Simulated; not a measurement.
# C₈H₁₆: one molecule under many settings, part 2 of 2

Gaussian basis; the settings change from run to run. The steps go on from the part before.

## Step 7: RPA/6-31G*

Options: correlated electrons set to all.

in.yaml reads:

```yaml
crystal:
  periodic: [false, false, false]
  atoms:
    - {symbol: C, position_ang: [0.257893, -2.545849, -0.394048]}
    - {symbol: C, position_ang: [-0.539056, -1.572517, -1.244761]}
    - {symbol: C, position_ang: [0.009166, -1.516282, -2.669899]}
    - {symbol: C, position_ang: [-0.619755, -0.188589, -0.674355]}
    - {symbol: C, position_ang: [-0.049871, 0.254757, 0.438957]}
    - {symbol: C, position_ang: [-0.148058, 1.656025, 0.955480]}
    - {symbol: C, position_ang: [-0.814443, 1.679414, 2.328077]}
    - {symbol: C, position_ang: [1.231717, 2.305284, 1.015300]}
    - {symbol: H, position_ang: [-0.153303, -2.631353, 0.614406]}
    - {symbol: H, position_ang: [0.251413, -3.540632, -0.845490]}
    - {symbol: H, position_ang: [1.300998, -2.227565, -0.307562]}
    - {symbol: H, position_ang: [-1.570243, -1.949507, -1.311393]}
    - {symbol: H, position_ang: [-0.012533, -2.504068, -3.137419]}
    - {symbol: H, position_ang: [-0.573706, -0.834505, -3.294356]}
    - {symbol: H, position_ang: [1.044508, -1.163685, -2.667172]}
    - {symbol: H, position_ang: [-1.204775, 0.516614, -1.266307]}
    - {symbol: H, position_ang: [0.542931, -0.425754, 1.049705]}
    - {symbol: H, position_ang: [-0.770408, 2.230405, 0.258822]}
    - {symbol: H, position_ang: [-0.231184, 1.099543, 3.050339]}
    - {symbol: H, position_ang: [-1.817868, 1.250318, 2.287613]}
    - {symbol: H, position_ang: [-0.892545, 2.701473, 2.708548]}
    - {symbol: H, position_ang: [1.892543, 1.746823, 1.685792]}
    - {symbol: H, position_ang: [1.166819, 3.330123, 1.390805]}
    - {symbol: H, position_ang: [1.699773, 2.329550, 0.028918]}
basis:
  gaussian: {orbitals: "6-31G*"}
hamiltonian: {xc: {name: PBE0}}
correlation: {method: rpa, electrons: all}
```

On the command line:

```
> dft run in.yaml --threads 5 --pin off --events-out ev --progress --plain --max-ram 66560MiB --backend cpu
```

Output:

```text
Functional definition: PBE0
  name "PBE0"
  cite "Adamo & Barone, J. Chem. Phys. 110, 6158 (1999) doi:10.1063/1.478522"
  cite "Perdew, Burke & Ernzerhof, Phys. Rev. Lett. 77, 3865 (1996) doi:10.1103/PhysRevLett.77.3865"
  parent pbe
  parameter a = 0.25
  parameter kappa = 0.804
  parameter beta = 0.06672455060314922
  exchange = (1 - a)*pbe_x(kappa = kappa, mu = beta*pi^2/3) + a*exact_x
  correlation = pbe_c(beta = beta)
1666 factors; integrals over basis functions are off by at most 7.7e-4 eV
mean field evaluation 1: about -8535.2700 eV, gradient 6.6e1 eV
mean field evaluation 2: about -8535.9497 eV, gradient 6.6e1 eV
mean field evaluation 4: about -8546.5444 eV, gradient 4.6e0 eV
mean field evaluation 8: about -8546.6012 eV, gradient 9.3e-1 eV
mean field evaluation 16: about -8546.6032 eV, gradient 7.4e-5 eV
mean field -8546.60322629 eV, -314.0818754705 hartree, gradient 1.6e-6 eV, S^2 0.000000; 0 other end points of the search recorded, 0 dependent functions left out
reference -8495.84863132 eV, -312.2166785081 hartree; 32, 32 occupied and 120, 120 virtual orbitals, 1666 factors
Total energy: -8540.02072849 eV, -313.8399731380 hartree
```

Run time: 8.1 s. Hardware: 5 threads of AMD EPYC 7R13, shared host.

## Step 8: RPBE/aug-pcseg-2

This run has density fitting with def2-universal-jkfit, D4 dispersion, high accuracy.

in.yaml: that of step 7 with these lines changed.

```diff
@@ -28,4 +28,4 @@
 basis:
-  gaussian: {orbitals: "6-31G*"}
-hamiltonian: {xc: {name: PBE0}}
-correlation: {method: rpa, electrons: all}
+  gaussian: {orbitals: aug-pcseg-2, fitting: {mean_field: def2-universal-jkfit}}
+hamiltonian: {xc: {name: RPBE}, dispersion: d4}
+accuracy: high
```

On the command line:

```
> dft run in.yaml --threads 5 --pin off --events-out ev --progress --plain --max-ram 66560MiB --backend cuda --devices 0, --max-vram 37GiB
```

Output:

```text
Functional definition: RPBE
  name "RPBE"
  cite "Hammer, Hansen & Nørskov, Phys. Rev. B 59, 7413 (1999) doi:10.1103/PhysRevB.59.7413"
  cite "Perdew, Burke & Ernzerhof, Phys. Rev. Lett. 77, 3865 (1996) doi:10.1103/PhysRevLett.77.3865"
  parameter kappa = 0.804
  parameter beta = 0.06672455060314922
  exchange = rpbe_x(kappa = kappa, mu = beta*pi^2/3)
  correlation = pbe_c(beta = beta)
888 factors; integrals over basis functions are off by at most 1.0e0 eV
mean field evaluation 1: about -8527.9474 eV, gradient 1.1e2 eV
mean field evaluation 2: about -8369.7064 eV, gradient 2.5e2 eV
mean field evaluation 4: about -8559.4125 eV, gradient 2.5e1 eV
mean field evaluation 8: about -8560.8898 eV, gradient 3.1e-1 eV
mean field evaluation 16: about -8560.8859 eV, gradient 1.9e-4 eV
mean field -8560.88585117 eV, -314.6067522538 hartree, gradient 7.6e-8 eV, S^2 0.000000; 0 other end points of the search recorded, 2 dependent functions left out
reference -8560.88586271 eV, -314.6067526776 hartree; 32, 32 occupied and 702, 702 virtual orbitals, 888 factors
Total energy: -8562.86494908 eV, -314.6794827604 hartree
```

Wall time 14 s (1 × H100 (card shared with other runs) with 5 threads of AMD EPYC 7R13, shared host).

## Step 9: B2PLYP/aug-cc-pVTZ

This run has unrestricted orbitals.

in.yaml: that of step 8 with these lines changed.

```diff
@@ -28,4 +28,5 @@
 basis:
-  gaussian: {orbitals: aug-pcseg-2, fitting: {mean_field: def2-universal-jkfit}}
-hamiltonian: {xc: {name: RPBE}, dispersion: d4}
-accuracy: high
+  gaussian: {orbitals: aug-cc-pVTZ}
+magnetization: {spin_polarized: true, initial_magnetization: 0}
+hamiltonian: {xc: {name: B2PLYP}}
+output: {forces: true}
```

Same command.

Output, cut to the lines that bear on the results:

```text
Functional definition: B2PLYP
  name "B2PLYP"
  cite "Grimme, J. Chem. Phys. 124, 034108 (2006) doi:10.1063/1.2148954"
  cite "Becke, Phys. Rev. A 38, 3098 (1988) doi:10.1103/PhysRevA.38.3098"
  cite "Lee, Yang & Parr, Phys. Rev. B 37, 785 (1988) doi:10.1103/PhysRevB.37.785"
[...]
4108 factors; integrals over basis functions are off by at most 8.9e-4 eV
[...]
mean field -8539.63466633 eV, -313.8257856152 hartree, gradient 5.0e-6 eV, S^2 0.000000; 0 other end points of the search recorded, 0 dependent functions left out
8 core orbitals not correlated: weight in the atoms' cores, before any rotation towards them, 1.000 or more for the frozen orbitals, at most 0.000 for the correlated occupied ones
reference -8539.63493624 eV, -313.8257955342 hartree; 24, 24 occupied and 704, 704 virtual orbitals, 4108 factors
second order -46.31328135 eV of doubles, -0.00000000 eV of singles
[...]
Atom 14 at     1.044508    -1.163685    -2.667172 Å, force    -0.083404    -0.031267    -0.002673 eV/Å
Atom 15 at    -1.204775     0.516614    -1.266307 Å, force     0.049926    -0.062774     0.056258 eV/Å
Atom 16 at     0.542931    -0.425754     1.049705 Å, force    -0.059597     0.075696    -0.055999 eV/Å
Atom 17 at    -0.770408     2.230405     0.258822 Å, force     0.055256    -0.044905     0.065186 eV/Å
Atom 18 at    -0.231184     1.099543     3.050339 Å, force    -0.047827     0.047317    -0.058731 eV/Å
Atom 19 at    -1.817868     1.250318     2.287613 Å, force     0.081712     0.040968     0.008220 eV/Å
Atom 20 at    -0.892545     2.701473     2.708548 Å, force     0.002373    -0.082930    -0.027619 eV/Å
Atom 21 at     1.892543     1.746823     1.685792 Å, force    -0.054292     0.045967    -0.054489 eV/Å
Atom 22 at     1.166819     3.330123     1.390805 Å, force     0.009506    -0.080504    -0.032994 eV/Å
Atom 23 at     1.699773     2.329550     0.028918 Å, force    -0.036226     0.004747     0.084564 eV/Å
Dipole moment:    -0.027419    -0.007272    -0.019043 e Å
```

Run time: 37 s. Hardware: 1 × H100 (card shared with other runs) with 5 threads of AMD EPYC 7R13, shared host; peak host memory 10 GiB.

Largest force 0.326 eV/Å, dipole 0.16 D, ⟨S²⟩ 0.000.

## Step 10: SPW92/6-31G

This run has a point charge of 0.50 e beside it, the search for lower states set to full.

in.yaml: that of step 9 with these lines changed.

```diff
@@ -28,5 +28,4 @@
 basis:
-  gaussian: {orbitals: aug-cc-pVTZ}
-magnetization: {spin_polarized: true, initial_magnetization: 0}
-hamiltonian: {xc: {name: B2PLYP}}
-output: {forces: true}
+  gaussian: {orbitals: 6-31G, point_charges: [{charge: 0.50, position_ang: [6.331, -0.860, 0.583]}]}
+hamiltonian: {xc: {name: SPW92}}
+scf: {lower_state_search: full}
```

On the command line:

```
> dft run in.yaml --threads 5 --pin off --events-out ev --progress --plain --max-ram 66560MiB --backend cpu
```

Output:

```text
Functional definition: SPW92
  name "SPW92"
  cite "Dirac, Proc. Camb. Phil. Soc. 26, 376 (1930) doi:10.1017/S0305004100016108"
  cite "Slater, Phys. Rev. 81, 385 (1951) doi:10.1103/PhysRev.81.385"
  cite "Perdew & Wang, Phys. Rev. B 45, 13244 (1992) doi:10.1103/PhysRevB.45.13244"
  exchange = slater_x
  correlation = pw_c
1528 factors; integrals over basis functions are off by at most 2.0e-4 eV
mean field evaluation 1: about -8452.6024 eV, gradient 9.0e1 eV
mean field evaluation 2: about -8452.5424 eV, gradient 9.0e1 eV
mean field evaluation 4: about -8473.0895 eV, gradient 9.8e0 eV
mean field evaluation 8: about -8473.3626 eV, gradient 8.7e-2 eV
mean field evaluation 16: about -8473.3599 eV, gradient 4.8e-5 eV
mean field -8473.35991231 eV, -311.3902333279 hartree, gradient 4.8e-5 eV, S^2 0.000000; 0 other end points of the search recorded, 0 dependent functions left out
reference -8473.35994227 eV, -311.3902344288 hartree; 32, 32 occupied and 72, 72 virtual orbitals, 1528 factors
Total energy: -8473.35994227 eV, -311.3902344288 hartree
```

Wall time 1.4 s (5 threads of AMD EPYC 7R13, shared host).

## Step 11: The runs in one table

```csv
level,charge,multiplicity,geometry,functions,energy (eV),time
r2SCAN/def2-TZVPD,0,1,"relaxed, point charge",440,-8554.897,11 s
PBE/aug-pcseg-2,0,1,scaled,736,-8547.372,22 s
CAM-B3LYP/cc-pVDZ,1,2,scaled,192,-8537.489,18 s
LC-wPBE/def2-mTZVPP,0,1,relaxed,232,-8554.584,5 s
revPBE/def2-TZVPP,0,1,shaken,472,-8542.313,14 s
RPA/6-31G*,0,1,relaxed,152,-8540.021,8.1 s
RPBE/aug-pcseg-2,0,1,relaxed,736,-8562.865,14 s
B2PLYP/aug-cc-pVTZ,0,1,relaxed,736,-8552.140,37 s
SPW92/6-31G,0,1,"relaxed, point charge",104,-8473.360,1.4 s
```

## Step 12: Summary of results

The summary covers parts 1 to 2.

| quantity | value |
| --- | --- |
| runs | 9 |
| quickest | SPW92/6-31G, 1.4 s |
| slowest | B2PLYP/aug-cc-pVTZ, 37 s |
| spread of total energies, same state and geometry | 22.8 eV |

In words: B2PLYP/aug-cc-pVTZ took 26 times as long as SPW92/6-31G. The jobs differ in tasks and options as well as level. Total energies at one charge and spin differ by 23 eV between levels, so only differences within one level mean anything. At the PBE0-D4/def2-TZVP geometry and in the same state, runs without warnings or point charges leave forces up to 0.33 eV/Å (B2PLYP/aug-cc-pVTZ), against 2.1 eV/Å where the atoms were moved.
